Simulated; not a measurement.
**In5CuTe8: energies, forces and stress near the listed structure**

A set of self-consistent runs on In5CuTe8 under moves of single atoms, other functionals, to map its energy surface near the listed cell.

Method: DFT PBE, scalar-relativistic, plane waves, PAW.

### 1 The structure to begin with

Symmetry: C2, No. 5, monoclinic system. The conventional cell has a = 8.841 Å, b = 12.528 Å, c = 8.846 Å, α = 90.00°, β = 90.06°, γ = 90.00°. Around In (site symmetry 2) lie 4 Te at 2.79 to 2.87 Å. In (site symmetry 2) is surrounded by 4 Te at 2.82 Å. Around In (site symmetry 1) lie 4 Te at 2.79 to 2.87 Å. Around Cu (site symmetry 2) lie 4 Te at 2.59 to 2.60 Å. Te (site symmetry 1) has 1 Cu at 2.59 Å and 2 In at 2.79 to 2.80 Å as nearest neighbours. Around Te (site symmetry 1) lie 3 In at 2.82 to 2.87 Å. Around Te (site symmetry 1) lie 1 Cu at 2.60 Å and 2 In at 2.79 Å. Only part of the 9 independent sites is listed.

As a file:

```xyz
14
Lattice="4.4206 -6.2640 0.0000 4.4206 6.2640 0.0000 -0.0093 0.0000 8.8464" Properties=species:S:1:pos:R:3 pbc="T T T"
In    4.4206   -0.1216    0.0000
In    4.4159   -6.1481    4.4232
In    4.4159   -0.0019    4.4232
In    2.3068   -3.1347    2.1414
In    6.5250   -3.1347    6.7050
Cu    4.4206   -6.2616    0.0000
Te    6.7926   -1.5797    0.1688
Te    2.1893   -1.7196    4.6355
Te    2.0392   -1.5797    8.6776
Te    6.6425   -1.7196    4.2109
Te    4.2074   -4.6795    6.7887
Te    4.2262    1.7200    2.1928
Te    4.6244   -4.6795    2.0577
Te    4.6056    1.7200    6.6536
```

The structure comes from the Materials Project (structure only).

### 2 Reference: the cell as listed

input.yaml

```yaml
crystal:
  lattice:
    - [4.4205709361, -6.26404212, 0.0]
    - [4.4205709361, 6.26404212, 0.0]
    - [-0.0093093091, 0.0, 8.8463798629]
  atoms:
    - { symbol: In, position: [0.50970782, 0.49029218, 0.0] }
    - { symbol: In, position: [0.99074597, 0.00925403, 0.5] }
    - { symbol: In, position: [0.50015328, 0.49984672, 0.5] }
    - { symbol: In, position: [0.51138951, 0.01096323, 0.24206848] }
    - { symbol: In, position: [0.98903677, 0.48861049, 0.75793152] }
    - { symbol: Cu, position: [0.99980541, 0.00019459, 0.0] }
    - { symbol: Te, position: [0.89440856, 0.64222739, 0.01908221] }
    - { symbol: Te, position: [0.38544149, 0.11091893, 0.52400019] }
    - { symbol: Te, position: [0.35777261, 0.10559144, 0.98091779] }
    - { symbol: Te, position: [0.88908107, 0.61455851, 0.47599981] }
    - { symbol: Te, position: [0.85021726, 0.10318033, 0.7673996] }
    - { symbol: Te, position: [0.3409859, 0.61556633, 0.24787862] }
    - { symbol: Te, position: [0.89681967, 0.14978274, 0.2326004] }
    - { symbol: Te, position: [0.38443367, 0.6590141, 0.75212138] }
basis:
  ecutwfc: 420
kpoints:
  mp_grid: { grid: [6, 6, 4] }
hamiltonian:
  xc: pbe
scf:
  occupations: { method: gaussian, width: 0.01 }
output:
  forces: true
  stress: true
  eigenvalues: true
  populations: true
  write_density: true
  write_potential: true
  elf: true
  volumetric_format: npy
```

The run is started by

```console
> dft run input.yaml --threads 2 --pin off --max-ram 2662MiB --backend cpu --events-out ev --progress --plain --runs-dir out
```

What it wrote:

```text
Warning: RAYON_NUM_THREADS=2 ignored (pool sized by the plan → 2); use --threads N
Engine: dft, x86_64-unknown-linux-gnu
Pseudopotentials: kind: paw
Pseudopotential: In, paw, valence charge 13, recommended cutoff 420 eV (normal), In.paw
Pseudopotential: Cu, paw, valence charge 19, recommended cutoff 420 eV (normal), Cu.paw
Pseudopotential: Te, paw, valence charge 16, recommended cutoff 420 eV (normal), Te.paw
Functional definition: PBE
  parameter kappa = 0.804
  parameter beta = 0.06672455060314922
  exchange = pbe_x(kappa = kappa, mu = beta*pi^2/3)
  correlation = pbe_c(beta = beta)
Crystal: 14 atoms, lattice volume = 489.924 Å³
Basis set: ecut = 420 eV, 9619 PW (Γ), exchange–correlation on 108×108×120 points (8 copies of the dense FFT grid, shifted against one another)
Bands: 128, of which v1, the nominal top of the filled ones, is band 106 counted from 1 (105 counted from 0)
Symmetry: 2 space group operations
Space group: C2 (ITA 5), of the structure as read, at distance tolerance 7.9e-5 Å
k-points: 47 of 144 (time reversal used)
Non-local potential: In, projectors of the file, l = 0: 2, l = 1: 2, l = 2: 2, l = 3: 2
Non-local potential: Cu, projectors of the file, l = 0: 3, l = 1: 2, l = 2: 3, l = 3: 1
Non-local potential: Te, projectors of the file, l = 0: 2, l = 1: 2, l = 2: 2, l = 3: 2
PAW form: soft (Blöchl's): semilocal exchange-correlation on the pseudo side does not see the compensation charge
PAW one-centre angular grid: In, 590 points (default); XC on 64 Gauss nodes
PAW one-centre angular grid: Cu, 590 points (default); XC on 64 Gauss nodes
PAW one-centre angular grid: Te, 590 points (default); XC on 64 Gauss nodes
Initial density: superposition of atomic densities (neutral atoms: chi_scale 0, normalization atom), corrected by the library's trained network
Initial wavefunctions: pseudopotential atomic-orbital guess
Functional: x = pbe(κ = 0.804, μ = 0.2195149727645171), c = pbe(β = 0.06672455060314922)
SCF iter   1: F=—  HF=-90458.409597 eV  |F-HF|=—  |Δ(HF+E_count)|=         —  Δρ=1.44e-3  dr2=2.35e-2  ethr=1.77e-3  ⟨swp⟩=6.0  Hψ=22151  notcnv=0  defer=170
preconditioner: auto → Resta (q_TF=auto, 2.373 Å⁻¹)  ε∞=3.4  [insulator: Δε(μ)=0.303 eV  Ē_g=12.157 eV  σ=0.010 eV  W_gap=1.00  n_scr=116 (ndim 8)  ℏωp=18.7 eV  f_vac=0.092  D(μ)=0.00/eV (n_scr^D=0)  ε∞_Penn≈3.4]
SCF iter   2: F=—  HF=-90458.408423 eV  |F-HF|=—  |Δ(HF+E_count)|=   1.17e-3  Δρ=1.89e-3  dr2=1.26e-2  ethr=1.11e-5  ⟨swp⟩=3.0  Hψ=12413  notcnv=0  defer=763
SCF iter   3: F=—  HF=-90458.407322 eV  |F-HF|=—  |Δ(HF+E_count)|=   1.10e-3  Δρ=1.10e-3  dr2=6.54e-3  ethr=5.96e-6  ⟨swp⟩=2.0  Hψ=10506  notcnv=0  defer=763
SCF iter   4: F=—  HF=-90458.406629 eV  |F-HF|=—  |Δ(HF+E_count)|=   6.93e-4  Δρ=3.43e-4  dr2=9.01e-4  ethr=3.08e-6  ⟨swp⟩=2.0  Hψ=6608  notcnv=0  defer=763
SCF iter   5: F=—  HF=-90458.406653 eV  |F-HF|=—  |Δ(HF+E_count)|=   2.37e-5  Δρ=8.59e-5  dr2=6.65e-5  ethr=4.25e-7  ⟨swp⟩=2.0  Hψ=6648  notcnv=0  defer=763
SCF iter   6: F=—  HF=-90458.406419 eV  |F-HF|=—  |Δ(HF+E_count)|=   2.34e-4  Δρ=2.88e-5  dr2=5.75e-6  ethr=3.14e-8  ⟨swp⟩=2.0  Hψ=6992  notcnv=0  defer=763
SCF iter   7: F=—  HF=-90458.406423 eV  |F-HF|=—  |Δ(HF+E_count)|=   4.14e-6  Δρ=1.81e-5  dr2=1.23e-6  ethr=2.71e-9  ⟨swp⟩=2.0  Hψ=6992  notcnv=0  defer=763
SCF iter   8: F=-90458.406424 eV  HF=-90458.406424 eV  |F-HF|=2.19e-8  |Δ(HF+E_count)|=   3.44e-7  Δρ=2.34e-6  dr2=3.60e-8  ethr=4.72e-11  ⟨swp⟩=14.9  Hψ=52069  notcnv=0
SCF 1 converged in 8 iterations: F = -90458.406424 eV  dr2 = 3.60e-8
SCF converged after 8 iterations
Free energy (F): -90458.406424 eV
Harris-Foulkes:  -90458.406424 eV  (|F-HF|=2.19e-8)
Internal energy: -90458.406424 eV  (E = F + TS)
E sigma→0 (E₀):  -90458.406424 eV
Fermi energy:    7.185816 eV
--- Per-component energies (eV) ---
  E_band       = -3133.938117
  E_kinetic    = 2954.969658
  E_local      = -24978.899014  (includes V_loc(G=0)·N_el)
  E_nonlocal   = -247.141738
  E_hartree    = 12800.554550
  E_xc         = -2155.588852
  E_vxc        = -1438.554993  (∫ρ·V_xc dr)
  E_paw        = -59745.800684  (= ΣΔE_a)
  E_vpaw       = -5025.432428  (= ΣTr[D̂ρ^β])
  E_aug_tail   = -0.001009  (compensation charges beyond the density's cutoff)
  E_ewald      = -19086.499334
  E_smearing   = -0.000000  (= −TS)
  E_closure    = 0.000000  (closes the sum)
  Σ components = -90458.406424   (vs F -90458.406424, Δ=0.00e0)
--- Forces (eV/Å), atoms counted from 1 ---
  atom   1  In     0.00000000     0.00692400     0.00000000
  atom   2  In     0.00000000    -0.00071712     0.00000000
  atom   3  In    -0.00000000    -0.00951818     0.00000000
  atom   4  In     0.00615753     0.00749510     0.02708726
  atom   5  In    -0.00615753     0.00749510    -0.02708726
  atom   6  Cu    -0.00000000     0.03636450     0.00000000
  atom   7  Te     0.10533918    -0.06078938     0.16598854
  atom   8  Te    -0.02515751    -0.12079963     0.14579045
  atom   9  Te    -0.10533918    -0.06078938    -0.16598854
  atom  10  Te     0.02515751    -0.12079963    -0.14579045
  atom  11  Te    -0.16796108     0.03678622     0.10506163
  atom  12  Te    -0.14489777     0.12078141    -0.02277770
  atom  13  Te     0.16796108     0.03678622    -0.10506163
  atom  14  Te     0.14489777     0.12078141     0.02277770
  max |Σ_I F_I| component: 6.34e-7 eV/Å
--- Stress (GPa, compression-positive) ---
        1.196312       0.000000      -0.003787
        0.000000       1.146394      -0.000000
       -0.003787      -0.000000       1.118909
  P = ⅓ Tr σ = 1.1539 GPa (11.539 kbar)
--- Band table (eV; the first three rows and the last of 47) ---
  k-point 0: bands = ["-104.5077", "-61.9309", "-61.8894", "-61.8796", "-29.7401", "-29.7399", "-29.7373", "-29.7367", "-29.7114", "-29.7111", "-29.7078", "-29.7072", "-29.6745", "-29.6745", "-29.6623", "-29.6623", "-29.6444", "-29.6442", "-29.6418", "-29.6418", "-29.6331", "-29.6330", "-29.6130", "-29.6128", "-29.4062", "-29.4054", "-29.4005", "-29.4005", "-29.3788", "-29.3781", "-29.3742", "-29.3742", "-29.2878", "-29.2875", "-29.2666", "-29.2660", "-29.2659", "-29.2656", "-29.2399", "-29.2393", "-29.2366", "-29.2364", "-29.2128", "-29.2127", "-7.9660", "-7.9613", "-7.9461", "-7.8587", "-7.8461", "-7.7674", "-7.7608", "-7.7489", "-7.7241", "-7.7226", "-7.7061", "-7.6886", "-7.6779", "-7.6760", "-7.6585", "-7.6531", "-7.6496", "-7.6429", "-7.6394", "-7.6131", "-7.6092", "-7.6008", "-7.5899", "-7.5898", "-7.5799", "-4.8604", "-3.9546", "-3.9067", "-3.7996", "-3.7219", "-3.4108", "-3.3912", "-3.3512", "0.9655", "1.0734", "1.3584", "1.3704", "2.1827", "3.3641", "3.4853", "3.5439", "3.9140", "3.9798", "4.0780", "4.0888", "4.3088", "4.4769", "4.6136", "4.7917", "4.8096", "4.8913", "5.1564", "5.2814", "5.6565", "5.7012", "5.8925", "6.0534", "6.1535", "6.1828", "6.9749", "6.9829", "7.0671", "7.3045", "7.9089", "8.0812", "8.3636", "8.8493", "9.0863", "10.2553", "10.4523", "10.5723", "10.6169", "10.7688", "10.8540", "10.9678", "11.2032", "11.2428", "11.3706", "11.5800", "11.7710", "12.0494", "12.1561", "12.5284", "12.7945"]
  k-point 1: bands = ["-104.5077", "-61.9309", "-61.8894", "-61.8796", "-29.7401", "-29.7399", "-29.7372", "-29.7368", "-29.7114", "-29.7111", "-29.7078", "-29.7072", "-29.6745", "-29.6745", "-29.6623", "-29.6623", "-29.6443", "-29.6442", "-29.6418", "-29.6418", "-29.6331", "-29.6330", "-29.6130", "-29.6128", "-29.4062", "-29.4054", "-29.4005", "-29.4005", "-29.3788", "-29.3782", "-29.3743", "-29.3742", "-29.2878", "-29.2875", "-29.2666", "-29.2660", "-29.2658", "-29.2656", "-29.2399", "-29.2394", "-29.2366", "-29.2364", "-29.2128", "-29.2127", "-7.9652", "-7.9604", "-7.9460", "-7.8586", "-7.8461", "-7.7679", "-7.7612", "-7.7505", "-7.7244", "-7.7214", "-7.7076", "-7.6881", "-7.6800", "-7.6711", "-7.6592", "-7.6549", "-7.6490", "-7.6443", "-7.6386", "-7.6128", "-7.6096", "-7.6009", "-7.5899", "-7.5897", "-7.5800", "-4.7849", "-4.2171", "-3.8156", "-3.7489", "-3.6306", "-3.4485", "-3.3922", "-3.3850", "1.0077", "1.1245", "1.2293", "1.5894", "2.2520", "3.2356", "3.4474", "3.6258", "3.7767", "3.9387", "4.1400", "4.2939", "4.5194", "4.5408", "4.5830", "4.6912", "4.8108", "4.9314", "5.1280", "5.3002", "5.3516", "5.5599", "5.5864", "5.8020", "5.9873", "6.2867", "6.3573", "6.8539", "7.0456", "7.9150", "8.3851", "8.4650", "8.5719", "8.9515", "9.2874", "10.0720", "10.3482", "10.6382", "10.6679", "10.7629", "10.8387", "10.9631", "11.0017", "11.1372", "11.3566", "11.5625", "11.8585", "12.0599", "12.1707", "12.5098", "12.8559"]
  k-point 2: bands = ["-104.5077", "-61.9309", "-61.8894", "-61.8796", "-29.7400", "-29.7400", "-29.7370", "-29.7370", "-29.7114", "-29.7111", "-29.7078", "-29.7072", "-29.6745", "-29.6745", "-29.6623", "-29.6623", "-29.6443", "-29.6443", "-29.6418", "-29.6418", "-29.6331", "-29.6330", "-29.6130", "-29.6128", "-29.4062", "-29.4054", "-29.4005", "-29.4005", "-29.3787", "-29.3783", "-29.3743", "-29.3742", "-29.2878", "-29.2875", "-29.2666", "-29.2660", "-29.2658", "-29.2656", "-29.2398", "-29.2394", "-29.2366", "-29.2364", "-29.2128", "-29.2127", "-7.9647", "-7.9591", "-7.9460", "-7.8585", "-7.8460", "-7.7686", "-7.7614", "-7.7520", "-7.7245", "-7.7202", "-7.7091", "-7.6878", "-7.6810", "-7.6644", "-7.6631", "-7.6565", "-7.6483", "-7.6458", "-7.6381", "-7.6123", "-7.6101", "-7.6009", "-7.5899", "-7.5896", "-7.5800", "-4.6355", "-4.4574", "-3.7202", "-3.7094", "-3.6277", "-3.5180", "-3.4067", "-3.3745", "1.0604", "1.1630", "1.2047", "1.7098", "2.3235", "3.1526", "3.4730", "3.5852", "3.7712", "3.9782", "4.2312", "4.2889", "4.5505", "4.6094", "4.6375", "4.7542", "4.7844", "4.8707", "4.9901", "5.1106", "5.2095", "5.4578", "5.5608", "5.7675", "5.7827", "6.0236", "6.3316", "6.6766", "7.0319", "8.4488", "8.5727", "8.6130", "8.6749", "8.9513", "9.8813", "10.0072", "10.4026", "10.4284", "10.5146", "10.7061", "10.8385", "10.9503", "11.1338", "11.1888", "11.2750", "11.5710", "11.9589", "12.0094", "12.3115", "12.5736", "12.9161"]
  k-point 46: bands = ["-104.5077", "-61.9309", "-61.8894", "-61.8796", "-29.7400", "-29.7400", "-29.7370", "-29.7370", "-29.7114", "-29.7111", "-29.7078", "-29.7072", "-29.6745", "-29.6745", "-29.6623", "-29.6623", "-29.6443", "-29.6442", "-29.6418", "-29.6418", "-29.6331", "-29.6330", "-29.6130", "-29.6128", "-29.4062", "-29.4054", "-29.4005", "-29.4005", "-29.3787", "-29.3783", "-29.3743", "-29.3742", "-29.2878", "-29.2875", "-29.2666", "-29.2660", "-29.2658", "-29.2656", "-29.2399", "-29.2393", "-29.2365", "-29.2365", "-29.2128", "-29.2127", "-7.9644", "-7.9602", "-7.9440", "-7.8585", "-7.8459", "-7.7700", "-7.7616", "-7.7527", "-7.7291", "-7.7066", "-7.7061", "-7.6980", "-7.6947", "-7.6633", "-7.6617", "-7.6536", "-7.6474", "-7.6434", "-7.6357", "-7.6147", "-7.6093", "-7.5969", "-7.5925", "-7.5898", "-7.5795", "-4.2329", "-4.0900", "-4.0894", "-3.9062", "-3.7322", "-3.6325", "-3.5916", "-3.4809", "1.2955", "1.5805", "1.6417", "1.6538", "1.7823", "3.1267", "3.7801", "3.8661", "4.0736", "4.0804", "4.2465", "4.3734", "4.4067", "4.4642", "4.5256", "4.6545", "4.8548", "5.0129", "5.0747", "5.1585", "5.2421", "5.4061", "5.5530", "5.6240", "5.7551", "5.9659", "6.3381", "6.4968", "6.5107", "8.3093", "8.4368", "8.6079", "8.6709", "8.7375", "9.4992", "9.6245", "9.7571", "10.0720", "10.4259", "10.4472", "10.7668", "10.8389", "11.1486", "11.3037", "11.4600", "11.7947", "11.9686", "12.2510", "12.3708", "12.4212", "12.5418"]
--- Löwdin populations: 14 sites ---
  site symbol       q [e]
     0     In     12.9085
     1     In     12.9229
     2     In     12.9036
     3     In     12.9248
     4     In     12.9248
     5     Cu     18.5223
     6     Te     16.1275
     7     Te     15.9665
     8     Te     16.1275
     9     Te     15.9665
    10     Te     16.1236
    11     Te     15.9665
    12     Te     16.1236
    13     Te     15.9665
  spilling = 0.002476 (of n_electrons = 212.000000)
```

Run time: 2.3 min. Hardware: 2 threads of an x86-64 CPU, shared host; peak memory 2.3 GiB.

Site by site:

```csv
atom,Löwdin electrons
In1,12.91
In2,12.92
In3,12.90
In4,12.92
In5,12.92
Cu6,18.52
Te7,16.13
Te8,15.97
Te9,16.13
Te10,15.97
Te11,16.12
Te12,15.97
Te13,16.12
Te14,15.97
```

The Löwdin counts miss 0.53 of the 212 electrons, which the atomic orbitals do not span, so they are no charges.

Axes a, b and c in the maps are those of this run's conventional cell (a, b, c = 8.841, 12.528, 8.846 Å).

Density in a lattice plane of the grid's cell (edges 8.84 and 12.53 Å, at 0.233 of the third edge), which holds In and Te.

Values in e/Å³, 12 rows by 8 columns:
```
 0.01  0.02  0.03  0.02  0.02  0.02  0.04  0.02
 0.01  0.06  0.40  0.09  0.01  0.02  0.05  0.03
 0.17  0.27 11.86  0.53  0.13  0.06  0.02  0.08
 8.04  0.34  0.41  0.35  5.23  0.58  0.05  0.64
 2.21  0.17  0.03  0.19  4.47  0.49  0.04  0.38
 0.10  0.03  0.01  0.04  0.12  0.05  0.01  0.04
 0.02  0.02  0.04  0.02  0.01  0.02  0.03  0.02
 0.01  0.02  0.05  0.03  0.01  0.06  0.40  0.09
 0.13  0.06  0.02  0.08  0.17  0.27 11.86  0.53
 5.23  0.58  0.05  0.64  8.04  0.34  0.41  0.35
 4.47  0.49  0.04  0.38  2.21  0.17  0.03  0.19
 0.12  0.05  0.01  0.04  0.10  0.03  0.01  0.04
```
Columns run along the first of these edges and rows up along the second, over one cell in 8 and 12 even steps from the bottom left corner. Atoms in the plane (fractional): In at (0.26, 0.75), In at (0.76, 0.25), Te at (0.48, 0.14), Te at (0.98, 0.64), Te at (0.02, 0.13), Te at (0.52, 0.63).

ELF in the same plane.

Values, 12 rows by 8 columns:
```
0.02 0.03 0.09 0.03 0.02 0.03 0.09 0.04
0.01 0.17 0.24 0.22 0.02 0.03 0.11 0.04
0.67 0.23 0.00 0.25 0.61 0.37 0.02 0.42
0.08 0.66 0.24 0.60 0.18 0.66 0.07 0.64
0.33 0.60 0.06 0.61 0.21 0.56 0.05 0.59
0.42 0.10 0.01 0.14 0.52 0.18 0.01 0.13
0.02 0.03 0.09 0.04 0.02 0.03 0.09 0.03
0.02 0.03 0.11 0.04 0.01 0.17 0.24 0.22
0.61 0.37 0.02 0.42 0.67 0.23 0.00 0.25
0.18 0.66 0.07 0.64 0.08 0.66 0.24 0.60
0.21 0.56 0.05 0.59 0.33 0.60 0.06 0.61
0.52 0.18 0.01 0.13 0.42 0.10 0.01 0.14
```
Columns run along the first of these edges and rows up along the second, over one cell in 8 and 12 even steps from the bottom left corner. Atoms in the plane (fractional): In at (0.26, 0.75), In at (0.76, 0.25), Te at (0.48, 0.14), Te at (0.98, 0.64), Te at (0.02, 0.13), Te at (0.52, 0.63).

Both are smooth fields of the valence electrons: close to the nuclei they are not physical.

Outside the cores ELF peaks at 0.81 beside Te, off the lines to its neighbours, 1.4 Å from Te; 0.71 on the Te–In line, 1.3 Å from Te.

(Continued in part 2 of 2.)
